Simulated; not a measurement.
# HfO2: C on a O site, part 3 of 4

Aim: put C on a O site into a supercell of HfO2 (Pca2_1 host), relax it, and see where its spin, its levels and any extra charge sit.

DFT PBE, scalar-relativistic, plane waves, PAW. The steps go on from the part before.

## 5. Energy-resolved densities of the defect cell

input.yaml reads:

```yaml
crystal:
  lattice:
    - [-5.219463, 5.004764, 5.032685]
    - [5.219463, -5.004764, 5.032685]
    - [5.219463, 5.004764, -5.032685]
  atoms:
    - { symbol: Hf, position: [0.2629242113, 0.1336180299, 0.1553459693], spin: -0.01 }
    - { symbol: Hf, position: [0.7596433285, 0.644155049, 0.1514404102] }
    - { symbol: Hf, position: [0.7550846898, 0.1369463332, 0.6493806238] }
    - { symbol: Hf, position: [0.2551893866, 0.6365936303, 0.6485957493] }
    - { symbol: Hf, position: [0.0084350579, 0.1074345067, 0.3654146802] }
    - { symbol: Hf, position: [0.5160235452, 0.611329834, 0.3665997079] }
    - { symbol: Hf, position: [0.5020279134, 0.1027441944, 0.8651669604] }
    - { symbol: Hf, position: [0.0061171144, 0.6048539482, 0.8658897054] }
    - { symbol: Hf, position: [0.9698363267, 0.3870324025, 0.1220314109] }
    - { symbol: Hf, position: [0.4898921558, 0.887913616, 0.132838363] }
    - { symbol: Hf, position: [0.4883725067, 0.3876124857, 0.6309749951] }
    - { symbol: Hf, position: [0.9898072359, 0.8922735365, 0.634339411] }
    - { symbol: Hf, position: [0.7396712708, 0.3557978408, 0.3498774471] }
    - { symbol: Hf, position: [0.2382820263, 0.8529234399, 0.349286689] }
    - { symbol: Hf, position: [0.2392898082, 0.3576071413, 0.8498839336] }
    - { symbol: Hf, position: [0.738470057, 0.8541324074, 0.8508978481] }
    - { symbol: C, position: [0.2228709791, 0.3745665297, 0.2221671494] }
    - { symbol: O, position: [0.7281986156, 0.8753625043, 0.2260951041] }
    - { symbol: O, position: [0.7258861765, 0.3720062568, 0.7283336488] }
    - { symbol: O, position: [0.2239901373, 0.8722211694, 0.7259019804] }
    - { symbol: O, position: [0.971552192, -0.014254569, 0.1009056867] }
    - { symbol: O, position: [0.4786217502, 0.5075660344, 0.1015270197] }
    - { symbol: O, position: [0.4739054429, -0.0003355941, 0.6020983413] }
    - { symbol: O, position: [0.9761035033, 0.4988492007, 0.6025561246] }
    - { symbol: O, position: [0.4767542164, 0.1129176387, 0.0973774828] }
    - { symbol: O, position: [0.9715991538, 0.6195600499, 0.0954807254] }
    - { symbol: O, position: [0.9768610948, 0.1175650035, 0.5983082161] }
    - { symbol: O, position: [0.4687864714, 0.609920588, 0.5868150407] }
    - { symbol: O, position: [0.7159062549, 0.3778561492, 0.1064347678], spin: 0.01 }
    - { symbol: O, position: [0.2259291493, 0.8720970117, 0.1087401038], spin: -0.01 }
    - { symbol: O, position: [0.2253613338, 0.3774345156, 0.6078870554] }
    - { symbol: O, position: [0.7313103148, 0.8819110652, 0.6163260761] }
    - { symbol: O, position: [0.2713400182, 0.1264799441, 0.4028318052], spin: 0.01 }
    - { symbol: O, position: [0.7766867425, 0.6309244782, 0.4042134622] }
    - { symbol: O, position: [0.7636401658, 0.1242183163, 0.9012743692] }
    - { symbol: O, position: [0.2684225307, 0.6267420861, 0.9024007475] }
    - { symbol: O, position: [0.5268470439, 0.3664383824, 0.3962437061], spin: 0.02 }
    - { symbol: O, position: [0.0225155989, 0.8697312206, 0.394550939] }
    - { symbol: O, position: [0.0183382754, 0.3649993129, 0.8926171257], spin: 0.02 }
    - { symbol: O, position: [0.5161842796, 0.8614885299, 0.8869705834] }
    - { symbol: O, position: [0.6504962692, 0.1240810233, 0.3988286974] }
    - { symbol: O, position: [0.1433693514, 0.6196212591, 0.3947596146], spin: -0.04 }
    - { symbol: O, position: [0.1540313715, 0.131822416, 0.9087087787], spin: -0.02 }
    - { symbol: O, position: [0.6428889092, 0.6200354746, 0.8936193529] }
    - { symbol: O, position: [0.8931553595, 0.2469722817, 0.2717218225] }
    - { symbol: O, position: [0.4107450634, 0.7617720026, 0.2841220349], spin: 0.01 }
    - { symbol: O, position: [0.3945662706, 0.2478138496, 0.7731614182] }
    - { symbol: O, position: [0.8996101502, 0.7501671843, 0.7745666508] }
magnetization:
  spin_polarized: true
basis:
  ecutwfc: 420
  fft_grid_basis: typed
kpoints:
  mp_grid: { grid: [2, 2, 2] }
hamiltonian:
  xc: pbe
  pseudopotentials: { kind: paw }
scf:
  occupations: { method: gaussian, width: 0.05 }
  n_extra_bands: 18
output:
  forces: true
  stress: false
  eigenvalues: true
  bader: false
  write_density: false
  volumetric_format: npy
  populations: true
  band_densities:
    - { e_range: [-1.07, -0.46] }
    - { e_range: [0.46, 1.07] }
    - { e_range: [0.44, 0.62] }
    - { e_range: [-0.71, -0.44] }
  dos:
    e_range: [-30, 8]
    de: 0.02
    method: { smearing: { sigma: 0.03, scheme: gaussian } }
    projected: { site_lists: { C: [C], Hf: [Hf], O: [O] } }
checkpoint:
  read: start.run
  write: ck
  compress: false
  write_wavefunctions: false
  write_every: 100000
```

Launch:

```console
$ dft run input.yaml --threads 4 --pin off --max-ram 10240MiB --backend cpu --events-out ev --progress --plain --runs-dir out
```

Log, cut to the lines that bear on the results:

```text
Warning: the band count 321 (scf.n_extra_bands) hosts the net moment |M| = 0.0100 μB (N_el = 606) but caps the reachable moment at 2·n_bands − N_el = 36.0000 μB, below the 364 bands that the automatic rule leaves for it — a moment growing past the seed, or the majority channel's smearing [...]
Warning: checkpoint.read: spin seed differs: saved 0a264c60e7ff…, current 1026e92d3a72…; the loaded state replaces the seed-built initial guess (but the starting_ns of a DFT+U solve that opens without the state's occupation matrices), so the run may converge into the producing seed's [...]
Warning: RAYON_NUM_THREADS=4 ignored (pool sized by the plan → 4); use --threads N
[...]
    38      O      6.6475     0.0157
    39      O      6.6616    -0.0002
    40      O      6.6616     0.0006
    41      O      6.6465    -0.0457
    42      O      6.6492    -0.0168
    43      O      6.6629    -0.0002
    44      O      6.6569     0.0052
    45      O      6.6529     0.0081
    46      O      6.6649    -0.0002
    47      O      6.6649     0.0002
  spilling = 0.002403 (of n_electrons = 606.000000)
--- Band densities, each state counted as filled ---
  window                                       electrons  max residual (eV)  cut levels
  e_range: [-1.07, -0.46]            2.000000 + 2.000000             4.7e-6           0
  e_range: [0.46, 1.07]              1.000000 + 1.000000             3.6e-6           0
  e_range: [0.44, 0.62]              1.000000 + 1.000000             3.6e-6           0
  e_range: [-0.71, -0.44]            2.000000 + 2.000000             4.7e-6           0
```

Run time: 7.3 min. Hardware: 4 threads of Arm Neoverse V1, shared host; peak memory 5.1 GiB.

A state near the Fermi level.

The state is localised: about 90 % lies on the atoms within 3.2 Å of the site, which are 30 % of all atoms; mostly on the C atom at the site (55 %).
Its character is C 2p (55 %), O 2p (25 %) and Hf 5d (15 %).
The window holds 4 spin-orbitals, filled.
The perfect supercell's gap is 4.5 eV at this level.

(Part 3 of 4 ends here.)
